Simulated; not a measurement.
# Sn3Bi: scans of the energy surface, part 2 of 2

This session takes Sn3Bi and sets out to measure how stiffly every Sn atom is held and strain the cell along the Voigt pattern (0, 1, 0, 0, 0, 0).

DFT PBEsol, scalar-relativistic, plane waves, PAW. The steps go on from the part before.

**10. Point ε = 0.0300**

Input file input.yaml:

```yaml
crystal:
  lattice:
    - [-2.3879790465, 2.4596184179, 4.8458600118]
    - [2.3879790465, -2.4596184179, 4.8458600118]
    - [2.3879790465, 2.4596184179, -4.8458600118]
  atoms:
    - { symbol: Sn, position: [0.5, 0.5, 0.0] }
    - { symbol: Sn, position: [0.25, 0.75, 0.5] }
    - { symbol: Sn, position: [0.75, 0.25, 0.5] }
    - { symbol: Bi, position: [0.0, 0.0, 0.0] }
basis:
  ecutwfc: 420
kpoints:
  mp_grid: { grid: [14, 14, 14] }
hamiltonian:
  xc: pbesol
scf:
  occupations: { method: gaussian, width: 0.15 }
output:
  forces: true
  stress: true
  eigenvalues: true
  write_density: true
  write_potential: true
  elf: true
  volumetric_format: npy
```

Started as:

```
$ dft run input.yaml --threads 1 --pin off --max-ram 2560MiB --backend cpu --events-out ev --progress --plain --runs-dir out
```

Output, shortened:

```text
Warning: RAYON_NUM_THREADS=1 ignored (pool sized by the plan → 1); use --threads N
[...]
Pseudopotentials: kind: paw
Pseudopotential: Sn, paw, valence charge 14, recommended cutoff 420 eV (normal), Sn.paw
Pseudopotential: Bi, paw, valence charge 15, recommended cutoff 420 eV (normal), Bi.paw
Functional definition: PBEsol
[...]
Crystal: 4 atoms, lattice volume = 113.849 Å³
Basis set: ecut = 420 eV, 2183 PW (Γ), exchange–correlation on 80×80×80 points (8 copies of the dense FFT grid, shifted against one another)
Bands: 35, of which v1, the nominal top of the filled ones, is band 29 counted from 1 (28 counted from 0)
Symmetry: 8 space group operations
Space group: Immm (ITA 71), of the structure as read, at distance tolerance 4.8e-5 Å
k-points: 428 of 2744
[...]
SCF iter   1: F=—  HF=-30091.144487 eV  |F-HF|=—  |Δ(HF+E_count)|=         —  Δρ=2.56e-3  dr2=4.42e-3  ethr=1.77e-3  ⟨swp⟩=6.9  Hψ=69441  notcnv=0
[...]
SCF iter   6: F=-30091.142069 eV  HF=-30091.142069 eV  |F-HF|=1.69e-8  |Δ(HF+E_count)|=   1.49e-7  Δρ=4.45e-6  dr2=4.37e-8  ethr=1.75e-10  ⟨swp⟩=11.7  Hψ=118743  notcnv=0
[...]
SCF converged after 6 iterations
Free energy (F): -30091.142069 eV
[...]
E sigma→0 (E₀):  -30091.129516 eV
Entropy (-TS):   -0.025107 eV (-6.277 meV/atom)
Fermi energy:    10.888361 eV
[...]
--- Forces (eV/Å), atoms counted from 1 ---
  atom   1  Sn     0.00000000     0.00000000     0.00000000
  atom   2  Sn     0.00000000     0.00000000     0.01738733
  atom   3  Sn     0.00000000     0.00000000    -0.01738733
  atom   4  Bi     0.00000000     0.00000000    -0.00000000
[...]
--- Stress (GPa, compression-positive) ---
       -1.591279       0.000000       0.000000
        0.000000      -1.492998       0.000000
        0.000000       0.000000      -1.578619
  P = ⅓ Tr σ = -1.5543 GPa (-15.543 kbar)
--- Band table (eV; the first three rows and the last of 428) ---
[...]
```

Run time: 2.1 min. Hardware: 1 thread of Arm Neoverse V1, shared host; peak memory 1.2 GiB.

The maps below are laid out on this run's own conventional cell (a, b, c = 4.776, 4.919, 9.692 Å).

Density in a lattice plane of the grid's cell (edges 4.78 and 9.69 Å, at 0.000 of the third edge), which holds Sn and Bi.

Ten even steps from ' ' (0.05 e/Å³) to '@' (16.52 e/Å³):
```
--::                  ::
                        
                        
          ..--..        
          ==@@==        
          ..--..        
                        
                        
--..                  ..
@@==                  ==
--..                  ..
                        
                        
          ..--..        
          ==@@==        
          ..--..        
                        
                        
--::                  ::
==--..              ..--
```
Columns run along the first of these edges and rows up along the second, over one cell in 12 and 20 even steps from the bottom left corner. Atoms in the plane (fractional): Sn at (0.00, 0.50), Sn at (0.50, 0.25), Sn at (0.50, 0.75), Bi at (0.00, 0.00).

ELF in the same plane.

Ten even steps from ' ' (0.00) to '@' (0.52):
```
--++%%##==::::::==##%%++
%%%%##**++++**++++**##%%
****++**************++**
::--==****--..--****==--
..::++****      ****++::
::--==****--..--****==--
****++**************++**
********++++**++++******
..--****==::::::==****--
    ****++::..::++****  
..--****==::::::==****--
********++++**++++******
****++**************++**
::--==****--..--****==--
..::++****      ****++::
::--==****--..--****==--
****++**************++**
%%%%##**++++**++++**##%%
--++%%##==::::::==##%%++
@@..%%##++::..::++##%%..
```
Columns run along the first of these edges and rows up along the second, over one cell in 12 and 20 even steps from the bottom left corner. Atoms in the plane (fractional): Sn at (0.00, 0.50), Sn at (0.50, 0.25), Sn at (0.50, 0.75), Bi at (0.00, 0.00).

Both are smooth fields of the valence electrons: close to the nuclei they are not physical.

**11. ε = -0.0200**

Input file input.yaml:

```yaml
crystal:
  lattice:
    - [-2.3879790465, 2.3402194656, 4.8458600118]
    - [2.3879790465, -2.3402194656, 4.8458600118]
    - [2.3879790465, 2.3402194656, -4.8458600118]
  atoms:
    - { symbol: Sn, position: [0.5, 0.5, 0.0] }
    - { symbol: Sn, position: [0.25, 0.75, 0.5] }
    - { symbol: Sn, position: [0.75, 0.25, 0.5] }
    - { symbol: Bi, position: [0.0, 0.0, 0.0] }
basis:
  ecutwfc: 420
kpoints:
  mp_grid: { grid: [14, 14, 14] }
hamiltonian:
  xc: pbesol
scf:
  occupations: { method: gaussian, width: 0.15 }
output:
  forces: true
  stress: true
  eigenvalues: true
```

Started as:

```
$ dft run input.yaml --threads 1 --pin off --max-ram 2560MiB --backend cpu --events-out ev --progress --plain --runs-dir out
```

Output, shortened:

```text
Warning: RAYON_NUM_THREADS=1 ignored (pool sized by the plan → 1); use --threads N
[...]
[... 4 set-up lines as earlier in the session ...]
[...]
Crystal: 4 atoms, lattice volume = 108.322 Å³
Basis set: ecut = 420 eV, 2089 PW (Γ), exchange–correlation on 80×80×80 points (8 copies of the dense FFT grid, shifted against one another)
Bands: 35, of which v1, the nominal top of the filled ones, is band 29 counted from 1 (28 counted from 0)
[... 2 set-up lines as earlier in the session ...]
k-points: 428 of 2744
[...]
SCF iter   1: F=—  HF=-30091.152203 eV  |F-HF|=—  |Δ(HF+E_count)|=         —  Δρ=2.64e-3  dr2=4.36e-3  ethr=1.77e-3  ⟨swp⟩=6.8  Hψ=69802  notcnv=0
[...]
SCF iter   6: F=-30091.149725 eV  HF=-30091.149725 eV  |F-HF|=1.64e-8  |Δ(HF+E_count)|=   1.18e-7  Δρ=4.07e-6  dr2=3.75e-8  ethr=1.75e-10  ⟨swp⟩=8.9  Hψ=70668  notcnv=0
[...]
SCF converged after 6 iterations
Free energy (F): -30091.149725 eV
[...]
E sigma→0 (E₀):  -30091.136978 eV
Entropy (-TS):   -0.025493 eV (-6.373 meV/atom)
Fermi energy:    11.667666 eV
[...]
--- Forces (eV/Å), atoms counted from 1 ---
  atom   1  Sn     0.00000000     0.00000000     0.00000000
  atom   2  Sn     0.00000000     0.00000000    -0.01334970
  atom   3  Sn    -0.00000000    -0.00000000     0.01334970
  atom   4  Bi     0.00000000     0.00000000     0.00000000
[...]
--- Stress (GPa, compression-positive) ---
        1.249599       0.000000       0.000000
        0.000000       1.190403      -0.000000
        0.000000      -0.000000       0.923165
  P = ⅓ Tr σ = 1.1211 GPa (11.211 kbar)
--- Band table (eV; the first three rows and the last of 428) ---
[...]
```

Wall time 98 s (1 thread of Arm Neoverse V1, shared host); peak memory 1.2 GiB.

**12. At ε = 0.0100**

Changes to input.yaml since step 11:

```diff
@@ -2,5 +2,5 @@
   lattice:
-    - [-2.3879790465, 2.3402194656, 4.8458600118]
-    - [2.3879790465, -2.3402194656, 4.8458600118]
-    - [2.3879790465, 2.3402194656, -4.8458600118]
+    - [-2.3879790465, 2.411858837, 4.8458600118]
+    - [2.3879790465, -2.411858837, 4.8458600118]
+    - [2.3879790465, 2.411858837, -4.8458600118]
   atoms:
@@ -22 +22,5 @@
   eigenvalues: true
+  write_density: true
+  write_potential: true
+  elf: true
+  volumetric_format: npy
```

Started as:

```
$ dft run input.yaml --threads 1 --pin off --max-ram 2560MiB --backend cpu --events-out ev --progress --plain --runs-dir out
```

Output:

```text
Warning: RAYON_NUM_THREADS=1 ignored (pool sized by the plan → 1); use --threads N
Engine: dft, aarch64-unknown-linux-gnu
[... 4 set-up lines as earlier in the session ...]
  exchange = pbesol_x
  correlation = pbesol_c
Crystal: 4 atoms, lattice volume = 111.638 Å³
Basis set: ecut = 420 eV, 2131 PW (Γ), exchange–correlation on 80×80×80 points (8 copies of the dense FFT grid, shifted against one another)
Bands: 35, of which v1, the nominal top of the filled ones, is band 29 counted from 1 (28 counted from 0)
[... 2 set-up lines as earlier in the session ...]
k-points: 428 of 2744
Non-local potential: Sn, projectors of the file, l = 0: 2, l = 1: 2, l = 2: 2, l = 3: 2
Non-local potential: Bi, projectors of the file, l = 0: 2, l = 1: 2, l = 2: 2, l = 3: 2
PAW form: soft (Blöchl's): semilocal exchange-correlation on the pseudo side does not see the compensation charge
PAW frozen core: Sn, regenerated for the run's functional, and the local potential with it (the file was generated under x = pbe(κ = 0.804, μ = 0.2195149727645171), c = pbe(β = 0.06672455060314922))
PAW frozen core: Bi, regenerated for the run's functional, and the local potential with it (the file was generated under x = pbe(κ = 0.804, μ = 0.2195149727645171), c = pbe(β = 0.06672455060314922))
PAW one-centre angular grid: Sn, 590 points (default); XC on 64 Gauss nodes
PAW one-centre angular grid: Bi, 590 points (default); XC on 64 Gauss nodes
Initial density: superposition of atomic densities (neutral atoms: chi_scale 0, normalization atom), corrected by the library's trained network
Initial wavefunctions: pseudopotential atomic-orbital guess
Functional: x = pbesol(κ = 0.804, μ = 0.12345679012345678), c = pbesol(β = 0.046)
SCF iter   1: F=—  HF=-30091.158523 eV  |F-HF|=—  |Δ(HF+E_count)|=         —  Δρ=2.60e-3  dr2=4.43e-3  ethr=1.77e-3  ⟨swp⟩=6.8  Hψ=69554  notcnv=0
preconditioner: auto → Kerker (q_TF=auto, 2.439 Å⁻¹)  [metal: Δε(μ)=0.002 eV  Ē_g=19.283 eV  σ=0.150 eV  W_gap=0.01  n_scr=30 (ndim 8)  ℏωp=26.5 eV  f_vac=0.000  D(μ)=2.26/eV (n_scr^D=14)]
SCF iter   2: F=—  HF=-30091.156442 eV  |F-HF|=—  |Δ(HF+E_count)|=   2.08e-3  Δρ=1.15e-3  dr2=1.03e-3  ethr=7.76e-6  ⟨swp⟩=2.0  Hψ=28052  notcnv=0
SCF iter   3: F=—  HF=-30091.156096 eV  |F-HF|=—  |Δ(HF+E_count)|=   3.46e-4  Δρ=2.21e-4  dr2=7.67e-5  ethr=1.80e-6  ⟨swp⟩=2.6  Hψ=29629  notcnv=0
SCF iter   4: F=—  HF=-30091.156074 eV  |F-HF|=—  |Δ(HF+E_count)|=   2.20e-5  Δρ=5.86e-5  dr2=7.00e-6  ethr=1.35e-7  ⟨swp⟩=2.0  Hψ=16937  notcnv=0
SCF iter   5: F=—  HF=-30091.156073 eV  |F-HF|=—  |Δ(HF+E_count)|=   1.39e-6  Δρ=2.23e-5  dr2=8.47e-7  ethr=1.23e-8  ⟨swp⟩=2.1  Hψ=25376  notcnv=0
SCF iter   6: F=-30091.156073 eV  HF=-30091.156073 eV  |F-HF|=1.77e-8  |Δ(HF+E_count)|=   1.37e-7  Δρ=4.34e-6  dr2=4.22e-8  ethr=1.75e-10  ⟨swp⟩=11.7  Hψ=116864  notcnv=0
SCF 1 converged in 6 iterations: F = -30091.156073 eV  dr2 = 4.22e-8
```

Run time: 2.1 min. Hardware: 1 thread of Arm Neoverse V1, shared host.

It was stopped at the time limit.

**13. All points together**

Collected from the runs (energy zero: the undisturbed cell):

| ε | ΔE (meV/atom) | stress on the pattern (GPa) | pressure (GPa) |
| --- | --- | --- | --- |
| -0.0400 | 8.4 | -2.51 | 2.4 |
| -0.0200 | 2.0 | -1.19 | 1.1 |
| 0.0000 | 0.0 | -0.01 | 0.0 |
| 0.0300 | 3.9 | 1.49 | -1.6 |

**14. Summary of results**

This closing draws on all 2 parts.

| quantity | value |
| --- | --- |
| force constant along x, from the points at -0.250, 0 and 0.375 Å (shifting one sublattice) | 1.68 eV/Å² for the 3 moved atoms together |
| slope of the stress at ε = 0, from the points at -0.0200, 0 and 0.0300 (strain scan) | 55 GPa |

The step of 0.38 Å is wide, so anharmonic terms mix in. No sampled point lies below the undisturbed cell. Strain scan: the slope of the stress at zero strain, 55 GPa, estimates C22 with clamped ions in this Cartesian frame; letting the atoms relax could not make it stiffer. The step is wide, so higher orders mix in. The undisturbed cell stays the lowest of the sampled points. Spin-orbit coupling is left out for Bi.
